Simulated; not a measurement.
IrRu: the effect of target pressure

Crystal: IrRu.

```xyz
2
Lattice="2.7249 0.0000 0.0000 -1.3625 2.3598 0.0000 0.0000 0.0000 4.3307" Properties=species:S:1:pos:R:3 pbc="T T T"
Ir    0.0000    0.0000    2.1653
Ru    1.3625    0.7866    0.0000
```

The cell comes from a database or a generator and needn't be the stable form of this composition.

Alike in all runs:

| Quantity | Value |
| --- | --- |
| Program | unnamed code |
| Task | relaxation of cell and atoms |
| Functional | r2SCAN |
| Potentials or basis | built-in PAW |
| Cutoff | 500 eV (not typed: the program's choice for these potentials) |
| k mesh | 11 × 11 × 6 |
| Occupations | fermi-dirac, width 0.05 eV |
| Spin | no spin polarisation |

Each run relaxes the cell or the atoms first.

| target pressure | relaxed volume (Å³/atom) |
| --- | --- |
| 0 GPa | 13.85 |
| 2 GPa | 13.77 |
| 5 GPa | 13.66 |
| 10 GPa | 13.49 |
| 20 GPa | 13.18 |
| 30 GPa | ? |

Question: What does the run with target pressure 30 GPa give?

Answer: Relaxed volume 12.91 Å³/atom.

Worked out: In Murnaghan's law V^(-B') rises as a straight line in P. The other rows fit best with B' = 5.3, V0 = 13.85 Å³/atom and B0 = 354 GPa, which gives 12.91 Å³/atom at 30 GPa, against the run's 12.91.

Caveats: the plane-wave basis is chosen anew once the cell has moved, so the energies of steps on either side of that aren't comparable; the PAW data sets come from PBE, with cores solved anew for the run's functional, which leaves a small shift of forces and pressure.

Run times: 6 timed runs behind this (r2SCAN cell relaxation; inputs of 2 atoms) took 23 to 30 s of wall time each (median 25 s), on 2 threads of Arm Neoverse V1. Launch command: `dft run input.yaml --threads 2 --pin off --max-ram 5632MiB --backend cpu --events-out ev --progress --plain --runs-dir out`. The hosts were shared, so the times are rough. The program was a development build.
